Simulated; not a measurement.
# Ti2O: freezing in a mode

This session takes Ti2O and sets out to trace the energy along mode 7.

Program: an electronic-structure code. Level of theory: DFT r2SCAN+U, scalar-relativistic, plane waves, PAW. These are calculated values, not measurements.

3 further runs of the same task are left out: 1 that didn't finish, 2 set aside as unsound or not needed.

**1. The structure to begin with**

It takes space group P-3m1 (No. 164, trigonal). The conventional cell has a = 2.969 Å, b = 2.969 Å, c = 4.889 Å, α = 90.00°, β = 90.00°, γ = 120.00°. Ti (site symmetry 3m) is surrounded by 3 O at 2.17 Å. O (site symmetry -3m) is surrounded by 6 Ti at 2.17 Å.

Coordinates:

```
CELL_PARAMETERS angstrom
2.96881 0.00000 0.00000
-1.48441 2.57107 0.00000
0.00000 0.00000 4.88874
ATOMIC_POSITIONS crystal
Ti 0.66667 0.33333 0.27076
Ti 0.33333 0.66667 0.72924
O 0.00000 0.00000 0.00000
```

It is the result of an earlier relaxation at this level (volume 12.44 Å³/atom; gap on the mesh: none (metal)).

**2. The reference cell**

The reference gives a free energy of -5572.6985 eV, pressure 0.03 GPa, largest force 0.011 eV/Å and gap on the mesh none (metal). It was computed beforehand with the settings of the runs below.

**3. Next: freezing in a mode**

Mode 7 of the phonon run on this cell, counted from the lowest, is frozen in: each atom moves by x times its row below, so x is the largest displacement.

```
atom      ux     uy     uz
 Ti1  -0.167  0.000  0.000
 Ti2  -0.167  0.000  0.000
  O3   1.000  0.000  0.000
```

**4. Point x = -0.300 Å**

input.yaml reads:

```yaml
crystal:
  lattice:
    - [2.9688146624, 0.0, 0.0]
    - [-1.4844073312, 2.5710689168, 0.0]
    - [0.0, 0.0, 4.8887404327]
  atoms:
    - { symbol: Ti, position: [0.6835541449, 0.3333333333, 0.2707615662] }
    - { symbol: Ti, position: [0.3502208115, 0.6666666667, 0.7292384338] }
    - { symbol: O, position: [-0.1010504306, 0.0, 0.0] }
basis:
  ecutwfc: 500
kpoints:
  mp_grid: { grid: [18, 18, 10] }
hamiltonian:
  xc: r2scan
  hubbard: { sites: [{ species: Ti, l: d, u_eff: 4.0 }] }
scf:
  occupations: { method: gaussian, width: 0.15 }
output:
  forces: true
  stress: true
  eigenvalues: true
```

Launch:

```bash
> dft run input.yaml --threads 2 --pin off --max-ram 5120MiB --backend cpu --events-out ev --progress --plain --runs-dir out
```

The program printed:

```text
Warning: RAYON_NUM_THREADS=2 ignored (pool sized by the plan → 2); use --threads N
Ti: projections on atomic orbitals take those of the free atom [Ne] 3s2 3p6 3d2 4s2, of charge +0.00 (hamiltonian.pseudopotentials.projection_atoms); the dataset's partial waves leave at most 4.1e-7 of an orbital's norm unspanned inside its sphere
O: projections on atomic orbitals take those of the free atom [He] 2s2 2p4, of charge +0.00 (hamiltonian.pseudopotentials.projection_atoms); the dataset's partial waves leave at most 1.9e-8 of an orbital's norm unspanned inside its sphere
Engine: dft, x86_64-unknown-linux-gnu
Pseudopotentials: kind: paw
Pseudopotential: Ti, paw, valence charge 12, recommended cutoff 500 eV (meta_gga), Ti.paw
Pseudopotential: O, paw, valence charge 6, recommended cutoff 500 eV (meta_gga), O.paw
Functional definition: r2SCAN
  parameter k0 = 0.174
  parameter k1 = 0.065
  parameter a1 = 4.9479
  exchange = r2scan_x(k0 = k0, k1 = k1, a1 = a1)
  correlation = r2scan_c
Crystal: 3 atoms, lattice volume = 37.316 Å³
Basis set: ecut = 500 eV, 965 PW (Γ), exchange–correlation on 96×96×144 points (64 copies of the dense FFT grid, shifted against one another)
Bands: 19, of which v1, the nominal top of the filled ones, is band 15 counted from 1 (14 counted from 0)
Symmetry: 2 space group operations
Space group: C2 (ITA 5), of the structure as read, at distance tolerance 3.3e-5 Å
k-points: 866 of 3240 (time reversal used)
Non-local potential: Ti, projectors of the file, l = 0: 3, l = 1: 2, l = 2: 3, l = 3: 1
Non-local potential: O, projectors of the file, l = 0: 2, l = 1: 2, l = 2: 1
PAW form: soft (Blöchl's): semilocal exchange-correlation on the pseudo side does not see the compensation charge
PAW frozen core: Ti, regenerated for the run's functional (the file was generated under x = pbe(κ = 0.804, μ = 0.2195149727645171), c = pbe(β = 0.06672455060314922))
PAW frozen core: O, regenerated for the run's functional (the file was generated under x = pbe(κ = 0.804, μ = 0.2195149727645171), c = pbe(β = 0.06672455060314922))
PAW one-centre angular grid: Ti, 590 points (default); XC on 160 Gauss nodes
PAW one-centre angular grid: O, 302 points (default); XC on 160 Gauss nodes
Initial density: superposition of atomic densities (chi_scale 0.1, normalization cell, long waves of neutral atoms under a Hubbard term (reshape's long-wave potential 0.16 eV rms, cloud 2.26 Å wide))
Initial wavefunctions: pseudopotential atomic-orbital guess
Functional: x = r2scan, c = r2scan; τ floored in thin density (d = 2e-4 eV/Å³)
SCF iter   1: F=—  HF=-5574.387061 eV  |F-HF|=—  |Δ(HF+E_count)|=         —  Δρ=1.16e-1  dr2=1.19e1  dr2_τ=8.04e-2  ethr=3.10e-3  ⟨swp⟩=4.2  Hψ=62351  notcnv=0
preconditioner: auto → Kerker (q_TF=auto, 2.631 Å⁻¹)  [metal: Δε(μ)=0.003 eV  Ē_g=7.760 eV  σ=0.150 eV  W_gap=0.01  n_scr=10 (ndim 8)  ℏωp=22.7 eV  f_vac=0.000  D(μ)=0.97/eV (n_scr^D=2)]
SCF iter   2: F=—  HF=-5572.885877 eV  |F-HF|=—  |Δ(HF+E_count)|=    1.50e0  Δρ=5.07e-2  dr2=3.76e0  dr2_τ=1.03e-1  ethr=3.10e-3  ⟨swp⟩=2.1  Hψ=32966  notcnv=0
SCF iter   3: F=—  HF=-5572.491466 eV  |F-HF|=—  |Δ(HF+E_count)|=   3.94e-1  Δρ=3.11e-2  dr2=1.41e0  dr2_τ=5.13e-2  ethr=3.10e-3  ⟨swp⟩=2.0  Hψ=32909  notcnv=0
SCF iter   4: F=—  HF=-5572.235660 eV  |F-HF|=—  |Δ(HF+E_count)|=   2.56e-1  Δρ=1.06e-2  dr2=7.73e-2  dr2_τ=4.16e-3  ethr=3.10e-3  ⟨swp⟩=2.8  Hψ=26679  notcnv=0
SCF iter   5: F=—  HF=-5572.251690 eV  |F-HF|=—  |Δ(HF+E_count)|=   1.60e-2  Δρ=5.72e-3  dr2=6.83e-3  dr2_τ=6.89e-4  ethr=2.58e-4  ⟨swp⟩=2.1  Hψ=29589  notcnv=0
SCF iter   6: F=—  HF=-5572.266870 eV  |F-HF|=—  |Δ(HF+E_count)|=   1.52e-2  Δρ=3.42e-3  dr2=2.32e-3  dr2_τ=9.63e-5  ethr=2.28e-5  ⟨swp⟩=2.5  Hψ=29442  notcnv=0
SCF iter   7: F=—  HF=-5572.277790 eV  |F-HF|=—  |Δ(HF+E_count)|=   1.09e-2  Δρ=2.69e-3  dr2=1.52e-3  dr2_τ=8.38e-5  ethr=7.72e-6  ⟨swp⟩=2.4  Hψ=32081  notcnv=0
SCF iter   8: F=—  HF=-5572.283519 eV  |F-HF|=—  |Δ(HF+E_count)|=   5.73e-3  Δρ=1.26e-3  dr2=4.84e-4  dr2_τ=1.68e-5  ethr=5.08e-6  ⟨swp⟩=2.4  Hψ=32737  notcnv=0
SCF iter   9: F=—  HF=-5572.284109 eV  |F-HF|=—  |Δ(HF+E_count)|=   5.89e-4  Δρ=6.21e-4  dr2=9.49e-5  dr2_τ=6.17e-6  ethr=1.61e-6  ⟨swp⟩=2.0  Hψ=31567  notcnv=0
SCF iter  10: F=—  HF=-5572.284224 eV  |F-HF|=—  |Δ(HF+E_count)|=   1.16e-4  Δρ=2.43e-4  dr2=1.20e-5  dr2_τ=9.90e-7  ethr=3.16e-7  ⟨swp⟩=2.0  Hψ=29900  notcnv=0
SCF iter  11: F=—  HF=-5572.284252 eV  |F-HF|=—  |Δ(HF+E_count)|=   2.76e-5  Δρ=1.18e-4  dr2=1.76e-6  dr2_τ=2.00e-7  ethr=4.01e-8  ⟨swp⟩=2.1  Hψ=29989  notcnv=0
SCF iter  12: F=—  HF=-5572.284263 eV  |F-HF|=—  |Δ(HF+E_count)|=   1.14e-5  Δρ=8.09e-5  dr2=1.14e-6  dr2_τ=1.43e-7  ethr=5.85e-9  ⟨swp⟩=2.5  Hψ=30124  notcnv=0
SCF iter  13: F=—  HF=-5572.284268 eV  |F-HF|=—  |Δ(HF+E_count)|=   4.85e-6  Δρ=5.38e-5  dr2=6.10e-7  dr2_τ=5.98e-8  ethr=3.79e-9  ⟨swp⟩=2.7  Hψ=30919  notcnv=0
SCF iter  14: F=-5572.284270 eV  HF=-5572.284270 eV  |F-HF|=1.01e-7  |Δ(HF+E_count)|=   1.55e-6  Δρ=2.04e-5  dr2=7.10e-8  dr2_τ=5.94e-9  ethr=3.33e-10  ⟨swp⟩=5.2  Hψ=88619  notcnv=0
SCF 1 converged in 14 iterations: F = -5572.284270 eV  dr2 = 7.10e-8
SCF converged after 14 iterations
Free energy (F): -5572.284270 eV
Harris-Foulkes:  -5572.284270 eV  (|F-HF|=1.01e-7)
Internal energy: -5572.276241 eV  (E = F + TS)
E sigma→0 (E₀):  -5572.280255 eV
Entropy (-TS):   -0.008029 eV (-2.676 meV/atom)
Fermi energy:    15.648993 eV
--- Per-component energies (eV) ---
  E_band       = -301.102275
  E_kinetic    = 725.735278
  E_local      = -1795.735041  (includes V_loc(G=0)·N_el)
  E_nonlocal   = 60.655904
  E_hartree    = 724.824391
  E_xc         = -261.577758
  E_vxc        = -374.100431  (∫ρ·V_xc dr)
  E_hubbard    = 7.464072  (on-site DFT+U / exact-exchange correction)
  E_vhub       = 3.883768  (the Hubbard potential's part of the band-sum identity)
  E_paw        = -2273.025043  (= ΣΔE_a)
  E_vpaw       = -396.006270  (= ΣTr[D̂ρ^β])
  E_aug_tail   = 0.001291  (compensation charges beyond the density's cutoff)
  E_vtau       = 24.815683  (kinetic-family band-sum trace: ∫τ·v_τ [+ j·A + Jᵃ·Aᵃ] dr)
  E_ewald      = -2760.080481
  E_core_change = -0.538855  (= ΣΔE_core)
  E_smearing   = -0.008029  (= −TS)
  E_closure    = -0.000000  (closes the sum)
  Σ components = -5572.284270   (vs F -5572.284270, Δ=0.00e0)
--- Forces (eV/Å), atoms counted from 1 ---
  atom   1  Ti    -1.25124881     0.45991781     0.81344546
  atom   2  Ti    -1.25124881    -0.45991781    -0.81344546
  atom   3  O      2.50229700     0.00000000     0.00000000
  max |Σ_I F_I| component: 2.01e-4 eV/Å
--- Stress (GPa, compression-positive) ---
       13.755336       0.000000       0.000000
        0.000000       4.289321       3.681941
        0.000000       3.681987      14.316360
  P = ⅓ Tr σ = 10.7870 GPa (107.870 kbar)
--- Band table (eV; the first three rows and the last of 866) ---
  k-point 0: bands = ["-44.8964", "-44.7728", "-20.4871", "-19.9814", "-19.9201", "-19.7351", "-19.6693", "-19.6548", "-7.0818", "7.3090", "9.0652", "9.1419", "10.7944", "14.1486", "15.5519", "16.0089", "16.3398", "16.6536", "17.0915"]
  k-point 1: bands = ["-44.8943", "-44.7753", "-20.4716", "-19.9845", "-19.9195", "-19.7490", "-19.6693", "-19.6555", "-7.0765", "7.2469", "9.0618", "9.1411", "10.9273", "14.1219", "15.5105", "15.9850", "16.3246", "16.7122", "17.1648"]
  k-point 2: bands = ["-44.8881", "-44.7826", "-20.4267", "-19.9962", "-19.9180", "-19.7862", "-19.6696", "-19.6573", "-7.0625", "7.0982", "9.0530", "9.1367", "11.2841", "14.0324", "15.4166", "15.9219", "16.3223", "16.8439", "17.3374"]
  k-point 865: bands = ["-44.7833", "-44.7510", "-20.3939", "-20.2811", "-20.0764", "-19.9418", "-19.8629", "-19.8304", "-6.5557", "7.1648", "7.8476", "8.3665", "13.5676", "13.9091", "14.4688", "16.8223", "17.1706", "17.8222", "18.1486"]
Occupation matrices written to <dir>
```

Run time: 51 s. Hardware: 2 threads of Intel Xeon 6975P-C (Granite Rapids), shared host; peak memory 1.8 GiB.

**5. Point x = 0.225 Å**

Changes to input.yaml since step 4:

```diff
@@ -6,5 +6,5 @@
   atoms:
-    - { symbol: Ti, position: [0.6835541449, 0.3333333333, 0.2707615662] }
-    - { symbol: Ti, position: [0.3502208115, 0.6666666667, 0.7292384338] }
-    - { symbol: O, position: [-0.1010504306, 0.0, 0.0] }
+    - { symbol: Ti, position: [0.654001058, 0.3333333333, 0.2707615662] }
+    - { symbol: Ti, position: [0.3206677247, 0.6666666667, 0.7292384338] }
+    - { symbol: O, position: [0.0757878229, 0.0, 0.0] }
 basis:
```

Launch:

```bash
> dft run input.yaml --threads 2 --pin off --max-ram 5120MiB --backend cpu --events-out ev --progress --plain --runs-dir out
```

The program printed:

```text
Warning: RAYON_NUM_THREADS=2 ignored (pool sized by the plan → 2); use --threads N
Ti: projections on atomic orbitals take those of the free atom [Ne] 3s2 3p6 3d2 4s2, of charge +0.00 (hamiltonian.pseudopotentials.projection_atoms); the dataset's partial waves leave at most 4.1e-7 of an orbital's norm unspanned inside its sphere
O: projections on atomic orbitals take those of the free atom [He] 2s2 2p4, of charge +0.00 (hamiltonian.pseudopotentials.projection_atoms); the dataset's partial waves leave at most 1.9e-8 of an orbital's norm unspanned inside its sphere
[... 10 set-up lines as earlier in the session ...]
Crystal: 3 atoms, lattice volume = 37.316 Å³
Basis set: ecut = 500 eV, 965 PW (Γ), exchange–correlation on 96×96×144 points (64 copies of the dense FFT grid, shifted against one another)
Bands: 19, of which v1, the nominal top of the filled ones, is band 15 counted from 1 (14 counted from 0)
[... 2 set-up lines as earlier in the session ...]
k-points: 866 of 3240 (time reversal used)
[... 10 set-up lines as earlier in the session ...]
SCF iter   1: F=—  HF=-5574.640839 eV  |F-HF|=—  |Δ(HF+E_count)|=         —  Δρ=1.18e-1  dr2=1.21e1  dr2_τ=8.65e-2  ethr=3.10e-3  ⟨swp⟩=4.2  Hψ=62379  notcnv=0
preconditioner: auto → Kerker (q_TF=auto, 2.631 Å⁻¹)  [metal: Δε(μ)=0.006 eV  Ē_g=7.722 eV  σ=0.150 eV  W_gap=0.02  n_scr=10 (ndim 8)  ℏωp=22.7 eV  f_vac=0.000  D(μ)=0.87/eV (n_scr^D=2)]
SCF iter   2: F=—  HF=-5573.086306 eV  |F-HF|=—  |Δ(HF+E_count)|=    1.55e0  Δρ=5.05e-2  dr2=3.71e0  dr2_τ=1.10e-1  ethr=3.10e-3  ⟨swp⟩=2.1  Hψ=32994  notcnv=0
SCF iter   3: F=—  HF=-5572.702293 eV  |F-HF|=—  |Δ(HF+E_count)|=   3.84e-1  Δρ=3.07e-2  dr2=1.42e0  dr2_τ=4.84e-2  ethr=3.10e-3  ⟨swp⟩=2.0  Hψ=32912  notcnv=0
SCF iter   4: F=—  HF=-5572.435587 eV  |F-HF|=—  |Δ(HF+E_count)|=   2.67e-1  Δρ=1.02e-2  dr2=7.82e-2  dr2_τ=4.18e-3  ethr=3.10e-3  ⟨swp⟩=2.7  Hψ=26375  notcnv=0
SCF iter   5: F=—  HF=-5572.445333 eV  |F-HF|=—  |Δ(HF+E_count)|=   9.75e-3  Δρ=5.17e-3  dr2=5.78e-3  dr2_τ=6.16e-4  ethr=2.61e-4  ⟨swp⟩=2.0  Hψ=29204  notcnv=0
SCF iter   6: F=—  HF=-5572.456397 eV  |F-HF|=—  |Δ(HF+E_count)|=   1.11e-2  Δρ=2.94e-3  dr2=1.70e-3  dr2_τ=7.24e-5  ethr=1.93e-5  ⟨swp⟩=2.8  Hψ=29843  notcnv=0
SCF iter   7: F=—  HF=-5572.464199 eV  |F-HF|=—  |Δ(HF+E_count)|=   7.80e-3  Δρ=2.51e-3  dr2=1.26e-3  dr2_τ=6.66e-5  ethr=5.66e-6  ⟨swp⟩=2.3  Hψ=31221  notcnv=0
SCF iter   8: F=—  HF=-5572.469163 eV  |F-HF|=—  |Δ(HF+E_count)|=   4.96e-3  Δρ=1.71e-3  dr2=6.24e-4  dr2_τ=2.02e-5  ethr=4.19e-6  ⟨swp⟩=2.2  Hψ=30887  notcnv=0
SCF iter   9: F=—  HF=-5572.472605 eV  |F-HF|=—  |Δ(HF+E_count)|=   3.44e-3  Δρ=8.49e-4  dr2=1.51e-4  dr2_τ=6.75e-6  ethr=2.08e-6  ⟨swp⟩=2.6  Hψ=32287  notcnv=0
SCF iter  10: F=—  HF=-5572.473007 eV  |F-HF|=—  |Δ(HF+E_count)|=   4.01e-4  Δρ=2.92e-4  dr2=1.54e-5  dr2_τ=9.81e-7  ethr=5.02e-7  ⟨swp⟩=2.1  Hψ=31885  notcnv=0
SCF iter  11: F=—  HF=-5572.473074 eV  |F-HF|=—  |Δ(HF+E_count)|=   6.75e-5  Δρ=1.37e-4  dr2=2.72e-6  dr2_τ=3.10e-7  ethr=5.15e-8  ⟨swp⟩=2.4  Hψ=30970  notcnv=0
SCF iter  12: F=—  HF=-5572.473086 eV  |F-HF|=—  |Δ(HF+E_count)|=   1.22e-5  Δρ=8.13e-5  dr2=1.03e-6  dr2_τ=1.14e-7  ethr=9.06e-9  ⟨swp⟩=2.4  Hψ=30513  notcnv=0
SCF iter  13: F=—  HF=-5572.473091 eV  |F-HF|=—  |Δ(HF+E_count)|=   5.11e-6  Δρ=4.79e-5  dr2=4.36e-7  dr2_τ=3.77e-8  ethr=3.45e-9  ⟨swp⟩=2.6  Hψ=30665  notcnv=0
SCF iter  14: F=—  HF=-5572.473093 eV  |F-HF|=—  |Δ(HF+E_count)|=   1.56e-6  Δρ=3.47e-5  dr2=3.35e-7  dr2_τ=3.55e-8  ethr=1.45e-9  ⟨swp⟩=2.6  Hψ=30728  notcnv=0
SCF iter  15: F=-5572.473093 eV  HF=-5572.473093 eV  |F-HF|=1.64e-8  |Δ(HF+E_count)|=   2.59e-7  Δρ=1.04e-5  dr2=2.43e-8  dr2_τ=2.31e-9  ethr=3.33e-10  ⟨swp⟩=4.5  Hψ=85040  notcnv=0
SCF 1 converged in 15 iterations: F = -5572.473093 eV  dr2 = 2.43e-8
SCF converged after 15 iterations
Free energy (F): -5572.473093 eV
Harris-Foulkes:  -5572.473093 eV  (|F-HF|=1.64e-8)
Internal energy: -5572.464666 eV  (E = F + TS)
E sigma→0 (E₀):  -5572.468880 eV
Entropy (-TS):   -0.008427 eV (-2.809 meV/atom)
Fermi energy:    15.618497 eV
--- Per-component energies (eV) ---
  E_band       = -301.236103
  E_kinetic    = 724.530221
  E_local      = -1784.955010  (includes V_loc(G=0)·N_el)
  E_nonlocal   = 60.389428
  E_hartree    = 719.716392
  E_xc         = -261.406262
  E_vxc        = -373.816156  (∫ρ·V_xc dr)
  E_hubbard    = 7.508832  (on-site DFT+U / exact-exchange correction)
  E_vhub       = 3.988845  (the Hubbard potential's part of the band-sum identity)
  E_paw        = -2272.728454  (= ΣΔE_a)
  E_vpaw       = -395.587648  (= ΣTr[D̂ρ^β])
  E_aug_tail   = 0.001243  (compensation charges beyond the density's cutoff)
  E_vtau       = 24.783852  (kinetic-family band-sum trace: ∫τ·v_τ [+ j·A + Jᵃ·Aᵃ] dr)
  E_ewald      = -2764.982201
  E_core_change = -0.538855  (= ΣΔE_core)
  E_smearing   = -0.008427  (= −TS)
  E_closure    = 0.000000  (closes the sum)
  Σ components = -5572.473093   (vs F -5572.473093, Δ=0.00e0)
--- Forces (eV/Å), atoms counted from 1 ---
  atom   1  Ti     0.90267318     0.21692654     0.36008204
  atom   2  Ti     0.90267318    -0.21692654    -0.36008204
  atom   3  O     -1.80527047     0.00000000     0.00000000
  max |Σ_I F_I| component: 7.59e-5 eV/Å
--- Stress (GPa, compression-positive) ---
        9.687783       0.000000       0.000000
        0.000000       2.263655       1.760729
        0.000000       1.760742       8.975431
  P = ⅓ Tr σ = 6.9756 GPa (69.756 kbar)
--- Band table (eV; the first three rows and the last of 866) ---
  k-point 0: bands = ["-44.9364", "-44.8144", "-20.4775", "-20.0055", "-19.9643", "-19.7635", "-19.7141", "-19.7026", "-7.0552", "7.3390", "9.1663", "9.2007", "10.7831", "14.3315", "15.4845", "16.1312", "16.4381", "16.6290", "16.8516"]
  k-point 1: bands = ["-44.9343", "-44.8169", "-20.4625", "-20.0073", "-19.9638", "-19.7776", "-19.7143", "-19.7036", "-7.0501", "7.2758", "9.1622", "9.1985", "10.9202", "14.2866", "15.4594", "16.1026", "16.4188", "16.6992", "16.9303"]
  k-point 2: bands = ["-44.9284", "-44.8239", "-20.4188", "-20.0145", "-19.9624", "-19.8171", "-19.7147", "-19.7058", "-7.0368", "7.1247", "9.1516", "9.1911", "11.2881", "14.1497", "15.4047", "16.0292", "16.4232", "16.8548", "17.1224"]
  k-point 865: bands = ["-44.8238", "-44.7921", "-20.4013", "-20.3045", "-20.1078", "-19.9782", "-19.9069", "-19.8628", "-6.5219", "7.2073", "7.9646", "8.3966", "13.5680", "13.8873", "14.4641", "16.8100", "17.1892", "17.7857", "18.0539"]
Occupation matrices written to <dir>
```

It took 56 s on 2 threads of Intel Xeon 6975P-C (Granite Rapids), shared host; peak memory 1.8 GiB.

**6. At x = -0.150 Å**

Changes to input.yaml since step 5:

```diff
@@ -6,5 +6,5 @@
   atoms:
-    - { symbol: Ti, position: [0.654001058, 0.3333333333, 0.2707615662] }
-    - { symbol: Ti, position: [0.3206677247, 0.6666666667, 0.7292384338] }
-    - { symbol: O, position: [0.0757878229, 0.0, 0.0] }
+    - { symbol: Ti, position: [0.6751104058, 0.3333333333, 0.2707615662] }
+    - { symbol: Ti, position: [0.3417770724, 0.6666666667, 0.7292384338] }
+    - { symbol: O, position: [-0.0505252153, 0.0, 0.0] }
 basis:
```

Launch:

```bash
> dft run input.yaml --threads 2 --pin off --max-ram 5120MiB --backend cpu --events-out ev --progress --plain --runs-dir out
```

The program printed:

```text
[... 46 lines left out ...]
SCF 1 converged in 16 iterations: F = -5572.600472 eV  dr2 = 8.10e-8
SCF converged after 16 iterations
Free energy (F): -5572.600472 eV
Harris-Foulkes:  -5572.600472 eV  (|F-HF|=1.47e-8)
Internal energy: -5572.588936 eV  (E = F + TS)
E sigma→0 (E₀):  -5572.594704 eV
Entropy (-TS):   -0.011535 eV (-3.845 meV/atom)
Fermi energy:    15.593223 eV
--- Per-component energies (eV) ---
  E_band       = -301.554570
  E_kinetic    = 723.501142
  E_local      = -1776.647947  (includes V_loc(G=0)·N_el)
  E_nonlocal   = 60.075067
  E_hartree    = 715.661978
  E_xc         = -261.262649
  E_vxc        = -373.588924  (∫ρ·V_xc dr)
  E_hubbard    = 7.620883  (on-site DFT+U / exact-exchange correction)
  E_vhub       = 4.221278  (the Hubbard potential's part of the band-sum identity)
  E_paw        = -2272.442055  (= ΣΔE_a)
  E_vpaw       = -395.192441  (= ΣTr[D̂ρ^β])
  E_aug_tail   = 0.001215  (compensation charges beyond the density's cutoff)
  E_vtau       = 24.761379  (kinetic-family band-sum trace: ∫τ·v_τ [+ j·A + Jᵃ·Aᵃ] dr)
  E_ewald      = -2768.557715
  E_core_change = -0.538855  (= ΣΔE_core)
  E_smearing   = -0.011535  (= −TS)
  E_closure    = 0.000000  (closes the sum)
  Σ components = -5572.600472   (vs F -5572.600472, Δ=0.00e0)
--- Forces (eV/Å), atoms counted from 1 ---
  atom   1  Ti    -0.55819490     0.06643988     0.10270621
  atom   2  Ti    -0.55819490    -0.06643988    -0.10270621
  atom   3  O      1.11632646     0.00000000     0.00000000
  max |Σ_I F_I| component: 6.33e-5 eV/Å
--- Stress (GPa, compression-positive) ---
        5.588790       0.000000       0.000000
        0.000000       0.768821       0.539925
        0.000000       0.539954       4.747214
  P = ⅓ Tr σ = 3.7016 GPa (37.016 kbar)
--- Band table (eV; the first three rows and the last of 866) ---
  k-point 0: bands = ["-44.9817", "-44.8606", "-20.4963", "-20.0163", "-19.9912", "-19.8124", "-19.7715", "-19.7616", "-7.0397", "7.3666", "9.2311", "9.2393", "10.7724", "14.5558", "15.4626", "16.2094", "16.4158", "16.6267", "16.7188"]
  k-point 1: bands = ["-44.9797", "-44.8630", "-20.4815", "-20.0174", "-19.9907", "-19.8261", "-19.7717", "-19.7631", "-7.0348", "7.3022", "9.2266", "9.2358", "10.9134", "14.4805", "15.4731", "16.1754", "16.4124", "16.6875", "16.7876"]
  k-point 2: bands = ["-44.9738", "-44.8699", "-20.4387", "-20.0226", "-19.9896", "-19.8658", "-19.7724", "-19.7659", "-7.0220", "7.1486", "9.2147", "9.2256", "11.2908", "14.2807", "15.4848", "16.0915", "16.4337", "16.8496", "16.9692"]
  k-point 865: bands = ["-44.8696", "-44.8383", "-20.4039", "-20.3204", "-20.1534", "-20.0290", "-19.9630", "-19.9097", "-6.5004", "7.2264", "8.0657", "8.3936", "13.5835", "13.9110", "14.4569", "16.7947", "17.2193", "17.7271", "17.9438"]
Occupation matrices written to <dir>
```

It took 55 s on 2 threads of Intel Xeon 6975P-C (Granite Rapids), shared host; peak memory 1.7 GiB.

(Part 1 of 2 ends here.)
